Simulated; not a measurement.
# CH₃Cl₃NV: a spread of methods and bases

Aim: run CH₃Cl₃NV under a spread of inputs, and see what each costs and gives.

Computed with an electronic-structure code, Gaussian basis. Level: the settings change from run to run.

## 1. The relaxed structure

An earlier PBE0-D4 in a triple-zeta def2 set relaxation fixed the geometry.

SMILES `C[N]=[V]([Cl])([Cl])[Cl]`, 9 atoms, charge 0, spin multiplicity 1.

Atoms are counted from 1 here; the program's logs count them from 0.

Bond lengths: C1–N2 1.409 Å, C1–H7 1.095 Å, C1–H8 1.095 Å, C1–H9 1.095 Å, N2–V3 1.587 Å, V3–Cl4 2.149 Å, V3–Cl5 2.149 Å, V3–Cl6 2.149 Å. Angles: N2–C1–H7 109.9°, N2–C1–H8 109.9°, N2–C1–H9 109.9°, H7–C1–H8 109.1°, H7–C1–H9 109.1°, H8–C1–H9 109.1°, C1–N2–V3 179.9°, N2–V3–Cl4 106.3°, N2–V3–Cl5 106.3°, N2–V3–Cl6 106.3°, Cl4–V3–Cl5 112.5°, Cl4–V3–Cl6 112.5°, Cl5–V3–Cl6 112.5°.

Geometry (Å):

```mol
CH3Cl3NV
  3D, bonds by distance, orders not assigned

  9  8  0  0  0  0  0  0  0  0999 V2000
    0.2713   -1.2520    0.9069 C   0  0
    0.0351   -0.1294    0.0888 N   0  0
   -0.2295    1.1352   -0.8330 V   0  0
   -1.8077    0.5789   -2.1806 Cl  0  0
    1.6188    1.5339   -1.8533 Cl  0  0
   -0.8005    2.7327    0.4854 Cl  0  0
    1.3075   -1.5858    0.7906 H   0  0
   -0.4012   -2.0678    0.6225 H   0  0
    0.0948   -0.9920    1.9556 H   0  0
  1  2  8  0
  2  3  8  0
  3  4  8  0
  3  5  8  0
  3  6  8  0
  1  7  8  0
  1  8  8  0
  1  9  8  0
M  END
```

## 2. revPBE/def2-SVP

Options: atoms shaken by 0.15 Å, D3(BJ) dispersion, the search for lower states set to full.

in.yaml

```yaml
crystal:
  periodic: [false, false, false]
  atoms:
    - {symbol: C, position_ang: [0.255555, -1.317644, 0.972678]}
    - {symbol: N, position_ang: [-0.230347, -0.186320, 0.333127]}
    - {symbol: V, position_ang: [-0.275824, 1.362207, -0.916478]}
    - {symbol: Cl, position_ang: [-1.610053, 0.729087, -2.039859]}
    - {symbol: Cl, position_ang: [1.541025, 1.447841, -2.007928]}
    - {symbol: Cl, position_ang: [-0.879780, 2.652103, 0.470859]}
    - {symbol: H, position_ang: [1.497159, -1.068087, 0.881927]}
    - {symbol: H, position_ang: [-0.302263, -1.922661, 0.686852]}
    - {symbol: H, position_ang: [0.275774, -0.821212, 1.942981]}
basis:
  gaussian: {orbitals: def2-SVP}
hamiltonian: {xc: {name: revPBE}, dispersion: d3bj}
scf: {lower_state_search: full}
```

Run with:

```bash
> dft run in.yaml --threads 4 --pin off --events-out ev --progress --plain --max-ram 11315MiB
```

The log of the run:

```text
Functional definition: revPBE
  name "revPBE"
  cite "Zhang & Yang, Phys. Rev. Lett. 80, 890 (1998) doi:10.1103/PhysRevLett.80.890"
  cite "Perdew, Burke & Ernzerhof, Phys. Rev. Lett. 77, 3865 (1996) doi:10.1103/PhysRevLett.77.3865"
  parameter kappa = 1.245
  parameter beta = 0.06672455060314922
  exchange = pbe_x(kappa = kappa, mu = beta*pi^2/3)
  correlation = pbe_c(beta = beta)
1471 factors; their error is unknown
mean field evaluation 1: about -65780.6847 eV, gradient 8.8e1 eV
mean field evaluation 2: about -65236.8991 eV, gradient 3.5e2 eV
mean field evaluation 4: about -65716.2399 eV, gradient 2.3e2 eV
mean field evaluation 8: about -65803.3889 eV, gradient 3.4e0 eV
mean field evaluation 16: about -65789.4308 eV, gradient 6.6e1 eV
mean field evaluation 32: about -65741.4968 eV, gradient 1.5e2 eV
mean field evaluation 64: about -65779.7703 eV, gradient 4.0e1 eV
mean field evaluation 96: about -65803.4805 eV, gradient 4.6e-2 eV
mean field -65803.40979785 eV, -2418.2307069177 hartree, gradient 7.8e-5 eV, S^2 0.000000; 7 other end points of the search recorded, 0 dependent functions left out
reference -65803.40990221 eV, -2418.2307107532 hartree; 45, 45 occupied and 83, 83 virtual orbitals, 1471 factors
Total energy: -65804.11324112 eV, -2418.2565579811 hartree
```

Run time: 8 s. Hardware: 4 threads of Intel Xeon Platinum 8375C at 2.90GHz, shared host.

## 3. SPW92/def2-TZVP

Options: high accuracy.

in.yaml

```yaml
crystal:
  periodic: [false, false, false]
  atoms:
    - {symbol: C, position_ang: [0.271310, -1.252042, 0.906850]}
    - {symbol: N, position_ang: [0.035132, -0.129441, 0.088776]}
    - {symbol: V, position_ang: [-0.229527, 1.135247, -0.833013]}
    - {symbol: Cl, position_ang: [-1.807728, 0.578909, -2.180636]}
    - {symbol: Cl, position_ang: [1.618822, 1.533902, -1.853254]}
    - {symbol: Cl, position_ang: [-0.800520, 2.732715, 0.485450]}
    - {symbol: H, position_ang: [1.307531, -1.585771, 0.790582]}
    - {symbol: H, position_ang: [-0.401238, -2.067818, 0.622547]}
    - {symbol: H, position_ang: [0.094818, -0.992001, 1.955597]}
basis:
  gaussian: {orbitals: def2-TZVP}
hamiltonian: {xc: {name: SPW92}}
accuracy: high
output: {forces: true}
```

Launched as before.

The log of the run (excerpt; [...] marks lines left out):

```text
Functional definition: SPW92
  name "SPW92"
  cite "Dirac, Proc. Camb. Phil. Soc. 26, 376 (1930) doi:10.1017/S0305004100016108"
  cite "Slater, Phys. Rev. 81, 385 (1951) doi:10.1103/PhysRev.81.385"
  cite "Perdew & Wang, Phys. Rev. B 45, 13244 (1992) doi:10.1103/PhysRevB.45.13244"
[...]
4084 factors; integrals over basis functions are off by at most 2.4e-8 eV
[...]
mean field -65638.58480402 eV, -2412.1735001171 hartree, gradient 7.3e-9 eV, S^2 0.000000; 0 other end points of the search recorded, 0 dependent functions left out
[...]
reference -65638.58480827 eV, -2412.1735002732 hartree; 45, 45 occupied and 191, 191 virtual orbitals, 4084 factors
Total energy: -65638.58480827 eV, -2412.1735002732 hartree
Atom 0 at     0.271310    -1.252042     0.906850 Å, force    -0.137588     0.651123    -0.474412 eV/Å
Atom 1 at     0.035132    -0.129441     0.088776 Å, force     0.193196    -0.916480     0.667739 eV/Å
Atom 2 at    -0.229527     1.135247    -0.833013 Å, force    -0.177428     0.846455    -0.616830 eV/Å
Atom 3 at    -1.807728     0.578909    -2.180636 Å, force     0.230613     0.063519     0.205988 eV/Å
Atom 4 at     1.618822     1.533902    -1.853254 Å, force    -0.262510    -0.073793     0.158788 eV/Å
Atom 5 at    -0.800520     2.732715     0.485450 Å, force     0.085508    -0.246394    -0.177703 eV/Å
Atom 6 at     1.307531    -1.585771     0.790582 Å, force     0.322348    -0.119651    -0.023533 eV/Å
Atom 7 at    -0.401238    -2.067818     0.622547 Å, force    -0.203462    -0.267899    -0.075074 eV/Å
Atom 8 at     0.094818    -0.992001     1.955597 Å, force    -0.050676     0.063120     0.335037 eV/Å
Dipole moment:     0.123087    -0.586233     0.427233 e Å
```

Wall time 13 s (4 threads of Intel Xeon Platinum 8375C at 2.90GHz, shared host); peak memory 1.4 GiB.

Largest force 1.150 eV/Å, dipole 3.53 D.

## 4. r2SCAN0/def2-TZVP

Options: D3(BJ) dispersion.

in.yaml, as its differences from that of step 3:

```diff
@@ -14,4 +14,3 @@
   gaussian: {orbitals: def2-TZVP}
-hamiltonian: {xc: {name: SPW92}}
-accuracy: high
+hamiltonian: {xc: {name: r2SCAN0}, dispersion: d3bj}
 output: {forces: true}
```

The command is unchanged.

The log of the run (excerpt; [...] marks lines left out):

```text
Warning: the engine holds no damping parameters fitted to this dispersion correction and functional, so the run takes those fitted to r2scan0 beside the three-body term, which d3bj leaves out (hamiltonian.dispersion, under Limitations)
Functional definition: r2SCAN0
  name "r2SCAN0"
  cite "Bursch, Neugebauer, Ehlert & Grimme, J. Chem. Phys. 156, 134105 (2022) doi:10.1063/5.0086040"
  cite "Furness, Kaplan, Ning, Perdew & Sun, J. Phys. Chem. Lett. 11, 8208 (2020) doi:10.1021/acs.jpclett.0c02405"
  cite "Furness, Kaplan, Ning, Perdew & Sun, J. Phys. Chem. Lett. 11, 9248 (2020) doi:10.1021/acs.jpclett.0c03077"
  parent r2scan
[...]
1778 factors; their error is unknown
[...]
mean field -65832.03175806 eV, -2419.2825445548 hartree, gradient 2.2e-5 eV, S^2 0.000000; 0 other end points of the search recorded, 0 dependent functions left out
[...]
reference -65832.03176864 eV, -2419.2825449436 hartree; 45, 45 occupied and 191, 191 virtual orbitals, 1778 factors
Total energy: -65832.14210902 eV, -2419.2865998779 hartree
Atom 0 at     0.271310    -1.252042     0.906850 Å, force     0.018570    -0.090278     0.065831 eV/Å
Atom 1 at     0.035132    -0.129441     0.088776 Å, force    -0.037668     0.183097    -0.133764 eV/Å
Atom 2 at    -0.229527     1.135247    -0.833013 Å, force     0.051220    -0.242946     0.177736 eV/Å
Atom 3 at    -1.807728     0.578909    -2.180636 Å, force     0.047966     0.028479     0.035019 eV/Å
Atom 4 at     1.618822     1.533902    -1.853254 Å, force    -0.061341    -0.001721     0.024445 eV/Å
Atom 5 at    -0.800520     2.732715     0.485450 Å, force     0.015747    -0.040145    -0.050115 eV/Å
Atom 6 at     1.307531    -1.585771     0.790582 Å, force    -0.148447     0.059637     0.006967 eV/Å
Atom 7 at    -0.401238    -2.067818     0.622547 Å, force     0.091783     0.127597     0.030666 eV/Å
Atom 8 at     0.094818    -0.992001     1.955597 Å, force     0.022170    -0.023721    -0.156784 eV/Å
Dipole moment:     0.133643    -0.636700     0.464017 e Å
```

Wall time 9 s (4 threads of Intel Xeon Platinum 8375C at 2.90GHz, shared host); peak memory 1 GiB.

Largest force 0.305 eV/Å, dipole 3.84 D.

## 5. revPBE0/cc-pVDZ

Set apart from the defaults: charge -1, multiplicity 2, finite nuclei.

in.yaml, as its differences from that of step 4:

```diff
@@ -13,4 +13,6 @@
 basis:
-  gaussian: {orbitals: def2-TZVP}
-hamiltonian: {xc: {name: r2SCAN0}, dispersion: d3bj}
+  gaussian: {orbitals: cc-pVDZ, nuclear_model: gaussian}
+total_charge: -1
+magnetization: {spin_polarized: true, initial_magnetization: 1}
+hamiltonian: {xc: {name: revPBE0}}
 output: {forces: true}
```

The command is unchanged.

The log of the run (excerpt; [...] marks lines left out):

```text
Functional definition: revPBE0
  name "revPBE0"
  cite "Zhang & Yang, Phys. Rev. Lett. 80, 890 (1998) doi:10.1103/PhysRevLett.80.890"
  cite "Adamo & Barone, J. Chem. Phys. 110, 6158 (1999) doi:10.1063/1.478522"
  cite "Perdew, Burke & Ernzerhof, Phys. Rev. Lett. 77, 3865 (1996) doi:10.1103/PhysRevLett.77.3865"
[...]
1448 factors; integrals over basis functions are off by at most 8.9e-4 eV
[...]
mean field -65829.16509005 eV, -2419.1771964486 hartree, gradient 2.5e-9 eV, S^2 0.774115; 2 other end points of the search recorded, 0 dependent functions left out
[...]
reference -65829.16515817 eV, -2419.1771989520 hartree; 46, 45 occupied and 94, 95 virtual orbitals, 1448 factors
Total energy: -65829.16515817 eV, -2419.1771989520 hartree
Atom 0 at     0.271310    -1.252042     0.906850 Å, force    -0.046914     0.367972    -0.279461 eV/Å
Atom 1 at     0.035132    -0.129441     0.088776 Å, force     0.536155    -1.326271     0.874814 eV/Å
Atom 2 at    -0.229527     1.135247    -0.833013 Å, force    -0.618453    -0.345662     0.498828 eV/Å
Atom 3 at    -1.807728     0.578909    -2.180636 Å, force    -1.549081    -0.409413    -1.701842 eV/Å
Atom 4 at     1.618822     1.533902    -1.853254 Å, force     1.958848     0.531683    -1.164791 eV/Å
Atom 5 at    -0.800520     2.732715     0.485450 Å, force    -0.443938     1.945431     1.216765 eV/Å
Atom 6 at     1.307531    -1.585771     0.790582 Å, force     0.357326    -0.260752     0.077460 eV/Å
Atom 7 at    -0.401238    -2.067818     0.622547 Å, force    -0.176874    -0.424611     0.025021 eV/Å
Atom 8 at     0.094818    -0.992001     1.955597 Å, force    -0.017069    -0.078376     0.453206 eV/Å
Dipole moment:     0.042627    -0.522218     0.404546 e Å
```

Run time: 71 s. Hardware: 4 threads of Intel Xeon Platinum 8375C at 2.90GHz, shared host; peak memory 1 GiB.

Largest force 2.340 eV/Å, ⟨S²⟩ 0.774.

## 6. RPBE/def2-TZVPP

Options: charge -1, multiplicity 2.

in.yaml, as its differences from that of step 5:

```diff
@@ -13,6 +13,5 @@
 basis:
-  gaussian: {orbitals: cc-pVDZ, nuclear_model: gaussian}
+  gaussian: {orbitals: def2-TZVPP}
 total_charge: -1
 magnetization: {spin_polarized: true, initial_magnetization: 1}
-hamiltonian: {xc: {name: revPBE0}}
-output: {forces: true}
+hamiltonian: {xc: {name: RPBE}}
```

Same command.

The log of the run (excerpt; [...] marks lines left out):

```text
Functional definition: RPBE
  name "RPBE"
  cite "Hammer, Hansen & Nørskov, Phys. Rev. B 59, 7413 (1999) doi:10.1103/PhysRevB.59.7413"
  cite "Perdew, Burke & Ernzerhof, Phys. Rev. Lett. 77, 3865 (1996) doi:10.1103/PhysRevLett.77.3865"
[...]
1834 factors; their error is unknown
[...]
mean field -65836.12878306 eV, -2419.4331074465 hartree, gradient 9.6e-6 eV, S^2 0.758939; 6 other end points of the search recorded, 0 dependent functions left out
reference -65836.12883003 eV, -2419.4331091728 hartree; 46, 45 occupied and 248, 249 virtual orbitals, 1834 factors
Total energy: -65836.12883003 eV, -2419.4331091728 hartree
```

Wall time 95 s (4 threads of Intel Xeon Platinum 8375C at 2.90GHz, shared host); peak memory 1.4 GiB.

⟨S²⟩ 0.759.

## 7. r2SCANh/def2-mTZVPP

Set apart from the defaults: atoms shaken by 0.15 Å, D4 dispersion.

in.yaml

```yaml
crystal:
  periodic: [false, false, false]
  atoms:
    - {symbol: C, position_ang: [0.342300, -1.381531, 1.096167]}
    - {symbol: N, position_ang: [-0.067236, -0.061414, 0.171317]}
    - {symbol: V, position_ang: [-0.084915, 1.209504, -1.016904]}
    - {symbol: Cl, position_ang: [-1.990639, 0.717827, -2.393405]}
    - {symbol: Cl, position_ang: [1.607360, 1.670566, -1.814367]}
    - {symbol: Cl, position_ang: [-0.661176, 2.884369, 0.503082]}
    - {symbol: H, position_ang: [1.354705, -1.522235, 0.567660]}
    - {symbol: H, position_ang: [-0.516046, -1.975760, 0.601282]}
    - {symbol: H, position_ang: [0.293828, -0.943251, 2.082865]}
basis:
  gaussian: {orbitals: def2-mTZVPP}
hamiltonian: {xc: {name: r2SCANh}, dispersion: d4}
output: {forces: true}
```

The command is unchanged.

The log of the run (excerpt; [...] marks lines left out):

```text
Functional definition: r2SCANh
  name "r2SCANh"
  cite "Bursch, Neugebauer, Ehlert & Grimme, J. Chem. Phys. 156, 134105 (2022) doi:10.1063/5.0086040"
  cite "Furness, Kaplan, Ning, Perdew & Sun, J. Phys. Chem. Lett. 11, 8208 (2020) doi:10.1021/acs.jpclett.0c02405"
  cite "Furness, Kaplan, Ning, Perdew & Sun, J. Phys. Chem. Lett. 11, 9248 (2020) doi:10.1021/acs.jpclett.0c03077"
  parent r2scan
[...]
1609 factors; integrals over basis functions are off by at most 1.1e-3 eV
[...]
mean field -65830.23022196 eV, -2419.2163393242 hartree, gradient 2.4e-5 eV, S^2 0.000000; 0 other end points of the search recorded, 0 dependent functions left out
[...]
reference -65830.23023297 eV, -2419.2163397290 hartree; 45, 45 occupied and 127, 127 virtual orbitals, 1609 factors
Total energy: -65830.30845678 eV, -2419.2192144009 hartree
Atom 0 at     0.342300    -1.381531     1.096167 Å, force    -0.862577     2.911336    -5.450142 eV/Å
Atom 1 at    -0.067236    -0.061414     0.171317 Å, force     1.164040     1.267977    -2.185193 eV/Å
Atom 2 at    -0.084915     1.209504    -1.016904 Å, force    -8.147761    -3.710122     6.670755 eV/Å
Atom 3 at    -1.990639     0.717827    -2.393405 Å, force     1.897936     0.447456     1.076313 eV/Å
Atom 4 at     1.607360     1.670566    -1.814367 Å, force     5.307175     1.107663    -2.526790 eV/Å
Atom 5 at    -0.661176     2.884369     0.503082 Å, force     0.451507    -0.927137    -1.377948 eV/Å
Atom 6 at     1.354705    -1.522235     0.567660 Å, force    -1.427617    -0.491499     1.616453 eV/Å
Atom 7 at    -0.516046    -1.975760     0.601282 Å, force     1.601490     0.117309     1.816320 eV/Å
Atom 8 at     0.293828    -0.943251     2.082865 Å, force     0.015807    -0.722983     0.360230 eV/Å
Dipole moment:     0.723278    -0.713090     0.340744 e Å
```

It took 10 s on 4 threads of Intel Xeon Platinum 8375C at 2.90GHz, shared host; peak memory 0.57 GiB.

Largest force 11.165 eV/Å, dipole 5.15 D.

## 8. CAM-B3LYP/cc-pVDZ

This run has charge -1, multiplicity 2, D3(BJ) with three-body dispersion.

in.yaml

```yaml
crystal:
  periodic: [false, false, false]
  atoms:
    - {symbol: C, position_ang: [0.271310, -1.252042, 0.906850]}
    - {symbol: N, position_ang: [0.035132, -0.129441, 0.088776]}
    - {symbol: V, position_ang: [-0.229527, 1.135247, -0.833013]}
    - {symbol: Cl, position_ang: [-1.807728, 0.578909, -2.180636]}
    - {symbol: Cl, position_ang: [1.618822, 1.533902, -1.853254]}
    - {symbol: Cl, position_ang: [-0.800520, 2.732715, 0.485450]}
    - {symbol: H, position_ang: [1.307531, -1.585771, 0.790582]}
    - {symbol: H, position_ang: [-0.401238, -2.067818, 0.622547]}
    - {symbol: H, position_ang: [0.094818, -0.992001, 1.955597]}
basis:
  gaussian: {orbitals: cc-pVDZ}
total_charge: -1
magnetization: {spin_polarized: true, initial_magnetization: 1}
hamiltonian: {xc: {name: CAM-B3LYP}, dispersion: d3bjatm}
output: {forces: true}
```

Same command.

The log of the run:

```text
Functional definition: CAM-B3LYP
  name "CAM-B3LYP"
  cite "Yanai, Tew & Handy, Chem. Phys. Lett. 393, 51 (2004) doi:10.1016/j.cplett.2004.06.011"
  cite "Iikura, Tsuneda, Yanai & Hirao, J. Chem. Phys. 115, 3540 (2001) doi:10.1063/1.1383587"
  cite "Becke, Phys. Rev. A 38, 3098 (1988) doi:10.1103/PhysRevA.38.3098"
  cite "Lee, Yang & Parr, Phys. Rev. B 37, 785 (1988) doi:10.1103/PhysRevB.37.785"
  cite "Vosko, Wilk & Nusair, Can. J. Phys. 58, 1200 (1980) doi:10.1139/p80-159"
  parameter alpha = 0.19
  parameter beta = 0.46
  parameter omega = 0.33/bohr
  parameter ac = 0.81
  # Exact exchange under (alpha + beta erf(omega r))/r, Becke's under what is left of 1/r.
  exchange = (1 - alpha - beta)*b88_x + beta*b88_x_sr(omega) + alpha*exact_x + beta*exact_x_lr(omega)
  correlation = (1 - ac)*vwn5_c + ac*lyp_c
1448 factors; integrals over basis functions are off by at most 8.9e-4 eV
404 factors; integrals over basis functions are off by at most 2.9e-5 eV
mean field evaluation 1: about -65836.6788 eV, gradient 3.0e1 eV
mean field evaluation 2: about -65804.4049 eV, gradient 1.1e2 eV
mean field evaluation 4: about -65840.1265 eV, gradient 5.5e0 eV
mean field evaluation 8: about -65840.3451 eV, gradient 2.8e-1 eV
mean field evaluation 16: about -65840.3519 eV, gradient 4.5e-3 eV
mean field evaluation 32: about -65840.3518 eV, gradient 1.9e-1 eV
mean field evaluation 64: about -65840.3520 eV, gradient 2.0e-3 eV
mean field -65840.35227889 eV, -2419.5883180556 hartree, gradient 1.1e-6 eV, S^2 0.771600; 4 other end points of the search recorded, 0 dependent functions left out
the calculation of the forces begins
reference -65840.35243720 eV, -2419.5883238734 hartree; 46, 45 occupied and 94, 95 virtual orbitals, 1448 factors
Total energy: -65840.64307952 eV, -2419.5990047815 hartree
Atom 0 at     0.271310    -1.252042     0.906850 Å, force    -0.021717     0.268647    -0.208054 eV/Å
Atom 1 at     0.035132    -0.129441     0.088776 Å, force     0.450865    -1.013477     0.657662 eV/Å
Atom 2 at    -0.229527     1.135247    -0.833013 Å, force    -0.563095    -0.619339     0.687097 eV/Å
Atom 3 at    -1.807728     0.578909    -2.180636 Å, force    -1.496441    -0.378414    -1.652098 eV/Å
Atom 4 at     1.618822     1.533902    -1.853254 Å, force     1.910876     0.535463    -1.146127 eV/Å
Atom 5 at    -0.800520     2.732715     0.485450 Å, force    -0.428849     1.892113     1.163700 eV/Å
Atom 6 at     1.307531    -1.585771     0.790582 Å, force     0.316236    -0.234596     0.071712 eV/Å
Atom 7 at    -0.401238    -2.067818     0.622547 Å, force    -0.154343    -0.377669     0.024583 eV/Å
Atom 8 at     0.094818    -0.992001     1.955597 Å, force    -0.013532    -0.072726     0.401525 eV/Å
Dipole moment:     0.045330    -0.525593     0.405189 e Å
```

It took 2.7 min on 4 threads of Intel Xeon Platinum 8375C at 2.90GHz, shared host; peak memory 1.2 GiB.

Largest force 2.292 eV/Å, ⟨S²⟩ 0.772.

## 9. PBE0/6-31G

Options: multiplicity 3, high accuracy.

in.yaml, as its differences from that of step 8:

```diff
@@ -13,6 +13,6 @@
 basis:
-  gaussian: {orbitals: cc-pVDZ}
-total_charge: -1
-magnetization: {spin_polarized: true, initial_magnetization: 1}
-hamiltonian: {xc: {name: CAM-B3LYP}, dispersion: d3bjatm}
+  gaussian: {orbitals: 6-31G}
+magnetization: {spin_polarized: true, initial_magnetization: 2}
+hamiltonian: {xc: {name: PBE0}}
+accuracy: high
 output: {forces: true}
```

Launched as before.

The log of the run (excerpt; [...] marks lines left out):

```text
Functional definition: PBE0
  name "PBE0"
  cite "Adamo & Barone, J. Chem. Phys. 110, 6158 (1999) doi:10.1063/1.478522"
  cite "Perdew, Burke & Ernzerhof, Phys. Rev. Lett. 77, 3865 (1996) doi:10.1103/PhysRevLett.77.3865"
  parent pbe
[...]
2291 factors; integrals over basis functions are off by at most 4.5e-9 eV
[...]
mean field -65807.65183334 eV, -2418.3865988468 hartree, gradient 1.6e-8 eV, S^2 2.007676; 6 other end points of the search recorded, 0 dependent functions left out
[...]
reference -65807.65183784 eV, -2418.3865990121 hartree; 46, 44 occupied and 46, 48 virtual orbitals, 2291 factors
Total energy: -65807.65183784 eV, -2418.3865990121 hartree
Atom 0 at     0.271310    -1.252042     0.906850 Å, force     0.381472     0.470315     0.162737 eV/Å
Atom 1 at     0.035132    -0.129441     0.088776 Å, force     1.220584    -5.361753     3.999126 eV/Å
Atom 2 at    -0.229527     1.135247    -0.833013 Å, force    -1.612228     4.116930    -3.750961 eV/Å
Atom 3 at    -1.807728     0.578909    -2.180636 Å, force    -0.704020    -0.151205    -0.656601 eV/Å
Atom 4 at     1.618822     1.533902    -1.853254 Å, force     1.140252     0.358268    -0.468214 eV/Å
Atom 5 at    -0.800520     2.732715     0.485450 Å, force    -0.153600     1.000804     0.781157 eV/Å
Atom 6 at     1.307531    -1.585771     0.790582 Å, force     0.016287    -0.185173    -0.088904 eV/Å
Atom 7 at    -0.401238    -2.067818     0.622547 Å, force    -0.128845    -0.149743    -0.059792 eV/Å
Atom 8 at     0.094818    -0.992001     1.955597 Å, force    -0.159902    -0.098444     0.081452 eV/Å
Dipole moment:     0.051604    -1.040010     0.587238 e Å
```

Wall time 45 s (4 threads of Intel Xeon Platinum 8375C at 2.90GHz, shared host); peak memory 0.97 GiB.

Largest force 6.799 eV/Å, dipole 5.74 D, ⟨S²⟩ 2.008.

## 10. All runs side by side

```csv
level,charge,multiplicity,geometry,functions,energy (eV),time
revPBE/def2-SVP,0,1,shaken,128,-65804.113,8 s
SPW92/def2-TZVP,0,1,relaxed,236,-65638.585,13 s
r2SCAN0/def2-TZVP,0,1,relaxed,236,-65832.142,9 s
revPBE0/cc-pVDZ,-1,2,relaxed,140,-65829.165,71 s
RPBE/def2-TZVPP,-1,2,relaxed,294,-65836.129,95 s
r2SCANh/def2-mTZVPP,0,1,shaken,172,-65830.308,10 s
CAM-B3LYP/cc-pVDZ,-1,2,relaxed,140,-65840.643,2.7 min
PBE0/6-31G,0,3,relaxed,92,-65807.652,45 s
```

## 11. Outcome

| quantity | value |
| --- | --- |
| runs | 8 |
| quickest | revPBE/def2-SVP, 8 s |
| slowest | CAM-B3LYP/cc-pVDZ, 2.7 min |
| spread of total energies, same state and geometry | 193.6 eV |
| dipole, same state and geometry | 3.53 to 3.84 D |

CAM-B3LYP/cc-pVDZ took 20 times as long as revPBE/def2-SVP. The jobs differ in tasks and options as well as level. Total energies at one charge and spin differ by 194 eV between levels, so only differences within one level mean anything. At the PBE0-D4/def2-TZVP geometry and in the same state, the sound runs without point charges leave forces up to 1.15 eV/Å (SPW92/def2-TZVP), against 11.2 eV/Å where the atoms were moved.
